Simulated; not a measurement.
# InH5O4: a spread of methods and bases

Aim: run InH5O4 under a spread of inputs, and see what each costs and gives.

The runs use an electronic-structure code, Gaussian basis; the settings change from run to run.

1 further run of the same task is left out (for a known fault of the program).

**1. The relaxed structure**

The structure was relaxed beforehand with PBE0-D4 in a triple-zeta def2 set. In takes a core potential in def2 sets; no spin-orbit term is included.

SMILES `[OH][In-]([OH])([OH])[OH2+]`, 10 atoms, charge 0, spin multiplicity 1.

Atoms are counted from 1 here; the program's logs count them from 0.

Bond lengths: O1–In2 1.978 Å, O1–H6 0.960 Å, In2–O3 2.008 Å, In2–O4 1.999 Å, In2–O5 2.316 Å, O3–H7 0.959 Å, O4–H8 0.959 Å, O5–H9 0.976 Å, O5–H10 0.964 Å. Angles: In2–O1–H6 112.2°, O1–In2–O3 119.7°, O1–In2–O4 124.2°, O1–In2–O5 112.7°, O3–In2–O4 114.4°, O3–In2–O5 76.2°, O4–In2–O5 91.5°, In2–O3–H7 114.8°, In2–O4–H8 114.4°, In2–O5–H9 88.4°, In2–O5–H10 106.8°, H9–O5–H10 106.6°.

**2. revPBE/x2c-TZVPPall**

This run has unrestricted orbitals, coordinates scaled by 0.96, D3(BJ) dispersion.

in.yaml reads:

```yaml
crystal:
  periodic: [false, false, false]
  atoms:
    - {symbol: O, position_ang: [-1.712321, 0.508729, 1.446431]}
    - {symbol: In, position_ang: [-0.268100, -0.198186, 0.435710]}
    - {symbol: O, position_ang: [1.533797, -0.032915, 1.100265]}
    - {symbol: O, position_ang: [-0.469649, -1.441766, -1.012070]}
    - {symbol: O, position_ang: [0.656125, 1.311271, -0.910069]}
    - {symbol: H, position_ang: [-2.523137, 0.392171, 1.024487]}
    - {symbol: H, position_ang: [1.976742, -0.831307, 1.215562]}
    - {symbol: H, position_ang: [-1.302279, -1.830912, -1.066202]}
    - {symbol: H, position_ang: [1.474788, 1.151836, -0.483368]}
    - {symbol: H, position_ang: [0.713810, 0.922119, -1.747963]}
basis:
  gaussian: {orbitals: x2c-TZVPPall}
magnetization: {spin_polarized: true, initial_magnetization: 0}
hamiltonian: {xc: {name: revPBE}, dispersion: d3bj}
output: {forces: true}
```

The run is started by

```bash
$ dft run in.yaml --threads 4 --pin off --events-out ev --progress --plain --max-ram 10444MiB
```

The program printed (excerpt; [...] marks lines left out):

```text
Functional definition: revPBE
  name "revPBE"
  cite "Zhang & Yang, Phys. Rev. Lett. 80, 890 (1998) doi:10.1103/PhysRevLett.80.890"
  cite "Perdew, Burke & Ernzerhof, Phys. Rev. Lett. 77, 3865 (1996) doi:10.1103/PhysRevLett.77.3865"
[...]
1452 factors; their error is unknown
[...]
mean field -168304.64830980 eV, -6185.0817443972 hartree, gradient 5.5e-5 eV, S^2 0.000000; 0 other end points of the search recorded, 0 dependent functions left out
[...]
reference -168304.64836823 eV, -6185.0817465442 hartree; 43, 43 occupied and 211, 211 virtual orbitals, 1452 factors
Total energy: -168305.04368540 eV, -6185.0962741826 hartree
Relativity: scalar
Atom 0 at    -1.712321     0.508729     1.446431 Å, force     0.275179     1.338490     2.600139 eV/Å
Atom 1 at    -0.268100    -0.198186     0.435710 Å, force    -0.388314    -0.173359     0.322089 eV/Å
Atom 2 at     1.533797    -0.032915     1.100265 Å, force     1.058660     2.330379     0.694265 eV/Å
Atom 3 at    -0.469649    -1.441766    -1.012070 Å, force     2.085431    -0.566903    -1.753735 eV/Å
Atom 4 at     0.656125     1.311271    -0.910069 Å, force    -1.916203     2.277217     0.486399 eV/Å
Atom 5 at    -2.523137     0.392171     1.024487 Å, force    -2.482865    -0.278668    -1.126988 eV/Å
Atom 6 at     1.976742    -0.831307     1.215562 Å, force     1.454997    -2.299667     0.401601 eV/Å
Atom 7 at    -1.302279    -1.830912    -1.066202 Å, force    -2.442773    -1.247474    -0.288040 eV/Å
Atom 8 at     1.474788     1.151836    -0.483368 Å, force     2.241442    -0.324230     1.110180 eV/Å
Atom 9 at     0.713810     0.922119    -1.747963 Å, force     0.114446    -1.055786    -2.445911 eV/Å
Dipole moment:    -0.012282    -0.183382    -0.471807 e Å
```

Wall time 9 s (4 threads of Arm Neoverse N1, shared host); peak memory 0.43 GiB.

Largest force 3.016 eV/Å, dipole 2.43 D, ⟨S²⟩ 0.000.

**3. wB97X/ANO-RCC-VTZP**

in.yaml reads:

```yaml
crystal:
  periodic: [false, false, false]
  atoms:
    - {symbol: O, position_ang: [-1.783668, 0.529926, 1.506699]}
    - {symbol: In, position_ang: [-0.279270, -0.206444, 0.453865]}
    - {symbol: O, position_ang: [1.597705, -0.034286, 1.146109]}
    - {symbol: O, position_ang: [-0.489218, -1.501840, -1.054240]}
    - {symbol: O, position_ang: [0.683463, 1.365907, -0.947989]}
    - {symbol: H, position_ang: [-2.628268, 0.408511, 1.067174]}
    - {symbol: H, position_ang: [2.059106, -0.865944, 1.266210]}
    - {symbol: H, position_ang: [-1.356541, -1.907200, -1.110627]}
    - {symbol: H, position_ang: [1.536238, 1.199830, -0.503508]}
    - {symbol: H, position_ang: [0.743552, 0.960541, -1.820795]}
basis:
  gaussian: {orbitals: ANO-RCC-VTZP}
hamiltonian: {xc: {name: wB97X}}
```

Launched as before.

The program printed (excerpt; [...] marks lines left out):

```text
Functional definition: wB97X
  name "wB97X"
  cite "Chai & Head-Gordon, J. Chem. Phys. 128, 084106 (2008) doi:10.1063/1.2834918"
  cite "Becke, J. Chem. Phys. 107, 8554 (1997) doi:10.1063/1.475007"
[...]
  # The coefficients of nought are those of the uniform gas.
[...]
      + exact_x_lr(omega)
[...]
      + integral(e_c_pw_opposite_spin*poly(b97_u_opposite, 1, cos1, cos2, cos3, cos4))
1860 factors; their error is unknown
414 factors; integrals over basis functions are off by at most 5.0e-6 eV
[...]
mean field -168313.35032972 eV, -6185.4015377308 hartree, gradient 3.2e-5 eV, S^2 0.000000; 0 other end points of the search recorded, 0 dependent functions left out
reference -168313.35025543 eV, -6185.4015350005 hartree; 43, 43 occupied and 215, 215 virtual orbitals, 1860 factors
Total energy: -168313.35025543 eV, -6185.4015350005 hartree
Relativity: scalar
```

It took 34 s on 4 threads of Arm Neoverse N1, shared host; peak memory 1.2 GiB.

**4. BHLYP/def2-SVPD**

This run has unrestricted orbitals, D4 dispersion, high accuracy.

Changes to in.yaml since step 3:

```diff
@@ -14,3 +14,6 @@
 basis:
-  gaussian: {orbitals: ANO-RCC-VTZP}
-hamiltonian: {xc: {name: wB97X}}
+  gaussian: {orbitals: def2-SVPD}
+magnetization: {spin_polarized: true, initial_magnetization: 0}
+hamiltonian: {xc: {name: BHLYP}, dispersion: d4}
+accuracy: high
+output: {forces: true}
```

Same command.

The program printed (excerpt; [...] marks lines left out):

```text
Functional definition: BHLYP
  name "BHLYP"
  cite "Becke, J. Chem. Phys. 98, 1372 (1993) doi:10.1063/1.464304"
  cite "Becke, Phys. Rev. A 38, 3098 (1988) doi:10.1103/PhysRevA.38.3098"
  cite "Lee, Yang & Parr, Phys. Rev. B 37, 785 (1988) doi:10.1103/PhysRevB.37.785"
[...]
3405 factors; integrals over basis functions are off by at most 3.4e-9 eV
[...]
mean field -13433.04350858 eV, -493.6552436963 hartree, gradient 7.7e-8 eV, S^2 0.000000; 0 other end points of the search recorded, 0 dependent functions left out
[...]
reference -13433.04354145 eV, -493.6552449044 hartree; 29, 29 occupied and 135, 135 virtual orbitals, 3405 factors
Total energy: -13433.26626846 eV, -493.6634299709 hartree
Atom 0 at    -1.783668     0.529926     1.506699 Å, force    -0.555849    -0.051885    -0.204084 eV/Å
Atom 1 at    -0.279270    -0.206444     0.453865 Å, force     0.150313     0.168654     0.012372 eV/Å
Atom 2 at     1.597705    -0.034286     1.146109 Å, force     0.298878    -0.452055     0.059421 eV/Å
Atom 3 at    -0.489218    -1.501840    -1.054240 Å, force    -0.502453    -0.241741    -0.058351 eV/Å
Atom 4 at     0.683463     1.365907    -0.947989 Å, force     0.389576    -0.392150    -0.117376 eV/Å
Atom 5 at    -2.628268     0.408511     1.067174 Å, force     0.238226     0.127752     0.305316 eV/Å
Atom 6 at     2.059106    -0.865944     1.266210 Å, force    -0.052854     0.384711     0.022914 eV/Å
Atom 7 at    -1.356541    -1.907200    -1.110627 Å, force     0.378520     0.065951    -0.110136 eV/Å
Atom 8 at     1.536238     1.199830    -0.503508 Å, force    -0.319345     0.168997    -0.199213 eV/Å
Atom 9 at     0.743552     0.960541    -1.820795 Å, force    -0.025012     0.221765     0.289137 eV/Å
Dipole moment:    -0.032957    -0.226808    -0.497783 e Å
```

Run time: 26 s. Hardware: 4 threads of Arm Neoverse N1, shared host; peak memory 1.2 GiB.

Largest force 0.594 eV/Å, dipole 2.63 D, ⟨S²⟩ 0.000.

**5. RPBE/def2-TZVP**

This run has atoms shaken by 0.08 Å, a grid of angular degree 47, D3(BJ) with three-body dispersion, the search for lower states set to light.

in.yaml reads:

```yaml
crystal:
  periodic: [false, false, false]
  atoms:
    - {symbol: O, position_ang: [-1.714849, 0.500834, 1.503241]}
    - {symbol: In, position_ang: [-0.249370, -0.072777, 0.315497]}
    - {symbol: O, position_ang: [1.669342, -0.151873, 1.109644]}
    - {symbol: O, position_ang: [-0.496511, -1.540891, -1.048710]}
    - {symbol: O, position_ang: [0.677588, 1.296334, -0.870573]}
    - {symbol: H, position_ang: [-2.735046, 0.258622, 1.006872]}
    - {symbol: H, position_ang: [1.965416, -0.967105, 1.331421]}
    - {symbol: H, position_ang: [-1.553703, -1.904929, -1.227883]}
    - {symbol: H, position_ang: [1.682763, 1.138779, -0.491918]}
    - {symbol: H, position_ang: [0.726917, 1.071390, -1.817182]}
basis:
  gaussian: {orbitals: def2-TZVP, final_grid: {core_spheres: 20, valence_spheres: 16, degree: 47}}
hamiltonian: {xc: {name: RPBE}, dispersion: d3bjatm}
scf: {lower_state_search: light}
output: {forces: true}
```

The command is unchanged.

The program printed (excerpt; [...] marks lines left out):

```text
Functional definition: RPBE
  name "RPBE"
  cite "Hammer, Hansen & Nørskov, Phys. Rev. B 59, 7413 (1999) doi:10.1103/PhysRevB.59.7413"
  cite "Perdew, Burke & Ernzerhof, Phys. Rev. Lett. 77, 3865 (1996) doi:10.1103/PhysRevLett.77.3865"
[...]
1212 factors; their error is unknown
[...]
mean field -13448.37893302 eV, -494.2188101498 hartree, gradient 2.5e-5 eV, S^2 0.000000; 0 other end points of the search recorded, 0 dependent functions left out
[...]
reference -13448.37901031 eV, -494.2188129901 hartree; 29, 29 occupied and 175, 175 virtual orbitals, 1212 factors
Total energy: -13449.46006920 eV, -494.2585411715 hartree
Atom 0 at    -1.714849     0.500834     1.503241 Å, force    -5.057067    -0.463602    -1.327218 eV/Å
Atom 1 at    -0.249370    -0.072777     0.315497 Å, force    -0.473076    -2.360580     1.480747 eV/Å
Atom 2 at     1.669342    -0.151873     1.109644 Å, force    -1.694630     4.665536    -1.364210 eV/Å
Atom 3 at    -0.496511    -1.540891    -1.048710 Å, force    -4.140307    -1.852360    -1.376212 eV/Å
Atom 4 at     0.677588     1.296334    -0.870573 Å, force     3.926959     1.675177    -0.629399 eV/Å
Atom 5 at    -2.735046     0.258622     1.006872 Å, force     4.365459     0.961546     1.977002 eV/Å
Atom 6 at     1.965416    -0.967105     1.331421 Å, force     1.515051    -4.306146     1.074336 eV/Å
Atom 7 at    -1.553703    -1.904929    -1.227883 Å, force     4.261394     1.655153     0.939772 eV/Å
Atom 8 at     1.682763     1.138779    -0.491918 Å, force    -2.637151     0.126296    -0.708394 eV/Å
Atom 9 at     0.726917     1.071390    -1.817182 Å, force    -0.066633    -0.101020    -0.066424 eV/Å
Dipole moment:    -0.043403     0.151927    -0.705366 e Å
```

It took 6 s on 4 threads of Arm Neoverse N1, shared host; peak memory 0.27 GiB.

Largest force 5.249 eV/Å, dipole 3.47 D.

**6. BLYP/def2-TZVPD**

Set apart from the defaults: D3(BJ) with three-body dispersion.

in.yaml reads:

```yaml
crystal:
  periodic: [false, false, false]
  atoms:
    - {symbol: O, position_ang: [-1.783668, 0.529926, 1.506699]}
    - {symbol: In, position_ang: [-0.279270, -0.206444, 0.453865]}
    - {symbol: O, position_ang: [1.597705, -0.034286, 1.146109]}
    - {symbol: O, position_ang: [-0.489218, -1.501840, -1.054240]}
    - {symbol: O, position_ang: [0.683463, 1.365907, -0.947989]}
    - {symbol: H, position_ang: [-2.628268, 0.408511, 1.067174]}
    - {symbol: H, position_ang: [2.059106, -0.865944, 1.266210]}
    - {symbol: H, position_ang: [-1.356541, -1.907200, -1.110627]}
    - {symbol: H, position_ang: [1.536238, 1.199830, -0.503508]}
    - {symbol: H, position_ang: [0.743552, 0.960541, -1.820795]}
basis:
  gaussian: {orbitals: def2-TZVPD}
hamiltonian: {xc: {name: BLYP}, dispersion: d3bjatm}
output: {forces: true}
```

The command is unchanged.

The program printed (excerpt; [...] marks lines left out):

```text
Functional definition: BLYP
  name "BLYP"
  cite "Becke, Phys. Rev. A 38, 3098 (1988) doi:10.1103/PhysRevA.38.3098"
  cite "Lee, Yang & Parr, Phys. Rev. B 37, 785 (1988) doi:10.1103/PhysRevB.37.785"
[...]
1422 factors; their error is unknown
[...]
mean field -13446.77794196 eV, -494.1599748136 hartree, gradient 2.2e-5 eV, S^2 0.000000; 0 other end points of the search recorded, 0 dependent functions left out
[...]
reference -13446.77836983 eV, -494.1599905374 hartree; 29, 29 occupied and 232, 232 virtual orbitals, 1422 factors
Total energy: -13447.13122763 eV, -494.1729578223 hartree
Atom 0 at    -1.783668     0.529926     1.506699 Å, force    -0.024952     0.425395     0.752698 eV/Å
Atom 1 at    -0.279270    -0.206444     0.453865 Å, force    -0.172266    -0.152493     0.115297 eV/Å
Atom 2 at     1.597705    -0.034286     1.146109 Å, force     0.379123     0.620124     0.236749 eV/Å
Atom 3 at    -0.489218    -1.501840    -1.054240 Å, force     0.519206    -0.243717    -0.571193 eV/Å
Atom 4 at     0.683463     1.365907    -0.947989 Å, force    -0.425735     0.628308     0.078870 eV/Å
Atom 5 at    -2.628268     0.408511     1.067174 Å, force    -0.601454    -0.084143    -0.292994 eV/Å
Atom 6 at     2.059106    -0.865944     1.266210 Å, force     0.338766    -0.567128     0.087779 eV/Å
Atom 7 at    -1.356541    -1.907200    -1.110627 Å, force    -0.607763    -0.297326    -0.055805 eV/Å
Atom 8 at     1.536238     1.199830    -0.503508 Å, force     0.550523    -0.080559     0.222878 eV/Å
Atom 9 at     0.743552     0.960541    -1.820795 Å, force     0.044552    -0.248460    -0.574280 eV/Å
Dipole moment:    -0.007647    -0.176549    -0.464923 e Å
```

Run time: 6.5 s. Hardware: 4 threads of Arm Neoverse N1, shared host; peak memory 0.37 GiB.

Largest force 0.865 eV/Å, dipole 2.39 D.

**7. B2PLYP/def2-SVP**

Options: atoms shaken by 0.15 Å.

in.yaml reads:

```yaml
crystal:
  periodic: [false, false, false]
  atoms:
    - {symbol: O, position_ang: [-1.686267, 0.443798, 1.394856]}
    - {symbol: In, position_ang: [-0.497070, -0.085172, 0.695524]}
    - {symbol: O, position_ang: [1.801970, -0.131104, 1.221753]}
    - {symbol: O, position_ang: [-0.348955, -1.709073, -1.076728]}
    - {symbol: O, position_ang: [0.867053, 1.528237, -0.912414]}
    - {symbol: H, position_ang: [-2.703513, 0.259871, 1.126945]}
    - {symbol: H, position_ang: [2.077200, -1.157577, 1.530670]}
    - {symbol: H, position_ang: [-1.403407, -1.914216, -0.867462]}
    - {symbol: H, position_ang: [1.617895, 1.278499, -0.475289]}
    - {symbol: H, position_ang: [0.926501, 0.864493, -1.829236]}
basis:
  gaussian: {orbitals: def2-SVP}
hamiltonian: {xc: {name: B2PLYP}}
```

Same command.

The program printed (excerpt; [...] marks lines left out):

```text
Functional definition: B2PLYP
  name "B2PLYP"
  cite "Grimme, J. Chem. Phys. 124, 034108 (2006) doi:10.1063/1.2148954"
  cite "Becke, Phys. Rev. A 38, 3098 (1988) doi:10.1103/PhysRevA.38.3098"
  cite "Lee, Yang & Parr, Phys. Rev. B 37, 785 (1988) doi:10.1103/PhysRevB.37.785"
[...]
1114 factors; integrals over basis functions are off by at most 1.7e-3 eV
[...]
mean field -13405.63867624 eV, -492.6481346836 hartree, gradient 6.6e-6 eV, S^2 0.000000; 0 other end points of the search recorded, 0 dependent functions left out
8 core orbitals not correlated: weight in the atoms' cores, before any rotation towards them, 0.999 or more for the frozen orbitals, at most 0.001 for the correlated occupied ones
reference -13405.63885615 eV, -492.6481412951 hartree; 21, 21 occupied and 78, 78 virtual orbitals, 1114 factors
second order -30.56251338 eV of doubles, -0.00000000 eV of singles
Total energy: -13413.89073476 eV, -492.9513922408 hartree
```

It took 3.3 s on 4 threads of Arm Neoverse N1, shared host.

**8. B97/def2-TZVP**

in.yaml reads:

```yaml
crystal:
  periodic: [false, false, false]
  atoms:
    - {symbol: O, position_ang: [-1.783668, 0.529926, 1.506699]}
    - {symbol: In, position_ang: [-0.279270, -0.206444, 0.453865]}
    - {symbol: O, position_ang: [1.597705, -0.034286, 1.146109]}
    - {symbol: O, position_ang: [-0.489218, -1.501840, -1.054240]}
    - {symbol: O, position_ang: [0.683463, 1.365907, -0.947989]}
    - {symbol: H, position_ang: [-2.628268, 0.408511, 1.067174]}
    - {symbol: H, position_ang: [2.059106, -0.865944, 1.266210]}
    - {symbol: H, position_ang: [-1.356541, -1.907200, -1.110627]}
    - {symbol: H, position_ang: [1.536238, 1.199830, -0.503508]}
    - {symbol: H, position_ang: [0.743552, 0.960541, -1.820795]}
basis:
  gaussian: {orbitals: def2-TZVP}
hamiltonian: {xc: {name: B97}}
```

Launched as before.

The program printed (excerpt; [...] marks lines left out):

```text
Functional definition: B97
  name "B97"
  cite "Becke, J. Chem. Phys. 107, 8554 (1997) doi:10.1063/1.475007"
[...]
      + integral(e_c_pw_opposite_spin*poly(b97_u_opposite, cos0, cos1, cos2))
1289 factors; their error is unknown
[...]
mean field -13446.73591195 eV, -494.1584302391 hartree, gradient 4.7e-5 eV, S^2 0.000000; 0 other end points of the search recorded, 0 dependent functions left out
reference -13446.73595923 eV, -494.1584319767 hartree; 29, 29 occupied and 175, 175 virtual orbitals, 1289 factors
Total energy: -13446.73595923 eV, -494.1584319767 hartree
```

It took 9 s on 4 threads of Arm Neoverse N1, shared host; peak memory 0.43 GiB.

**9. wPBEh/def2-SVP**

Changes to in.yaml since step 8:

```diff
@@ -14,3 +14,4 @@
 basis:
-  gaussian: {orbitals: def2-TZVP}
-hamiltonian: {xc: {name: B97}}
+  gaussian: {orbitals: def2-SVP}
+hamiltonian: {xc: {name: wPBEh}}
+output: {forces: true}
```

The command is unchanged.

The program printed (excerpt; [...] marks lines left out):

```text
Functional definition: wPBEh
  name "wPBEh"
  cite "Heyd, Scuseria & Ernzerhof, J. Chem. Phys. 118, 8207 (2003) doi:10.1063/1.1564060"
  cite "Krukau, Vydrov, Izmaylov & Scuseria, J. Chem. Phys. 125, 224106 (2006) doi:10.1063/1.2404663"
  cite "Heyd & Scuseria, J. Chem. Phys. 120, 7274 (2004) doi:10.1063/1.1668634"
  cite "Ernzerhof & Perdew, J. Chem. Phys. 109, 3313 (1998) doi:10.1063/1.476928"
  cite "Perdew, Burke & Ernzerhof, Phys. Rev. Lett. 77, 3865 (1996) doi:10.1103/PhysRevLett.77.3865"
  parent pbe
[...]
1114 factors; integrals over basis functions are off by at most 1.2e-3 eV
95 factors; integrals over basis functions are off by at most 2.8e-7 eV
[...]
mean field -13430.15536225 eV, -493.5491062763 hartree, gradient 3.8e-5 eV, S^2 0.000000; 0 other end points of the search recorded, 0 dependent functions left out
[...]
Atom 0 at    -1.783668     0.529926     1.506699 Å, force    -0.121787     0.173841     0.314210 eV/Å
Atom 1 at    -0.279270    -0.206444     0.453865 Å, force    -0.018444    -0.065495    -0.047525 eV/Å
Atom 2 at     1.597705    -0.034286     1.146109 Å, force     0.200365     0.274339    -0.010656 eV/Å
Atom 3 at    -0.489218    -1.501840    -1.054240 Å, force     0.179039    -0.087253    -0.238424 eV/Å
Atom 4 at     0.683463     1.365907    -0.947989 Å, force    -0.184320     0.196030     0.051534 eV/Å
Atom 5 at    -2.628268     0.408511     1.067174 Å, force    -0.166238     0.000625    -0.091104 eV/Å
Atom 6 at     2.059106    -0.865944     1.266210 Å, force     0.085438    -0.190548     0.032106 eV/Å
Atom 7 at    -1.356541    -1.907200    -1.110627 Å, force    -0.172228    -0.094133    -0.002212 eV/Å
Atom 8 at     1.536238     1.199830    -0.503508 Å, force     0.141414    -0.101110     0.102111 eV/Å
Atom 9 at     0.743552     0.960541    -1.820795 Å, force     0.056760    -0.106297    -0.110040 eV/Å
Dipole moment:    -0.033433    -0.240626    -0.530008 e Å
```

Wall time 2.9 s (4 threads of Arm Neoverse N1, shared host).

Largest force 0.379 eV/Å, dipole 2.80 D.

**10. All runs side by side**

| level | charge | multiplicity | geometry | functions | energy (eV) | time |
| --- | --- | --- | --- | --- | --- | --- |
| revPBE/x2c-TZVPPall | 0 | 1 | scaled | 254 | -168305.044 | 9 s |
| wB97X/ANO-RCC-VTZP | 0 | 1 | relaxed | 258 | -168313.350 | 34 s |
| BHLYP/def2-SVPD | 0 | 1 | relaxed | 164 | -13433.266 | 26 s |
| RPBE/def2-TZVP | 0 | 1 | shaken | 204 | -13449.460 | 6 s |
| BLYP/def2-TZVPD | 0 | 1 | relaxed | 261 | -13447.131 | 6.5 s |
| B2PLYP/def2-SVP | 0 | 1 | shaken | 107 | -13413.891 | 3.3 s |
| B97/def2-TZVP | 0 | 1 | relaxed | 204 | -13446.736 | 9 s |
| wPBEh/def2-SVP | 0 | 1 | relaxed | 107 | -13430.155 | 2.9 s |

**11. Summary of results**

```
                                         quantity                     value
                                             runs                         8
                                         quickest     wPBEh/def2-SVP, 2.9 s
                                          slowest  wB97X/ANO-RCC-VTZP, 34 s
spread of total energies, same state and geometry               154883.2 eV
                  dipole, same state and geometry            2.39 to 2.80 D
```

Run time spans a factor of 12, from wPBEh/def2-SVP to wB97X/ANO-RCC-VTZP. The jobs differ in tasks and options as well as level. Total energies at one charge and spin differ by 154883 eV between levels, so only differences within one level mean anything. Some of these runs are scalar-relativistic and others not, which shifts the totals of all-electron atoms past neon by eV; core potentials, where a basis has them, take the core out of the total altogether. At the PBE0-D4/def2-TZVP geometry and in the same state, runs without warnings or point charges leave forces up to 0.86 eV/Å (BLYP/def2-TZVPD), against 5.2 eV/Å where the atoms were moved. At that geometry and state the dipole changes by 17 % between the lowest and highest value.
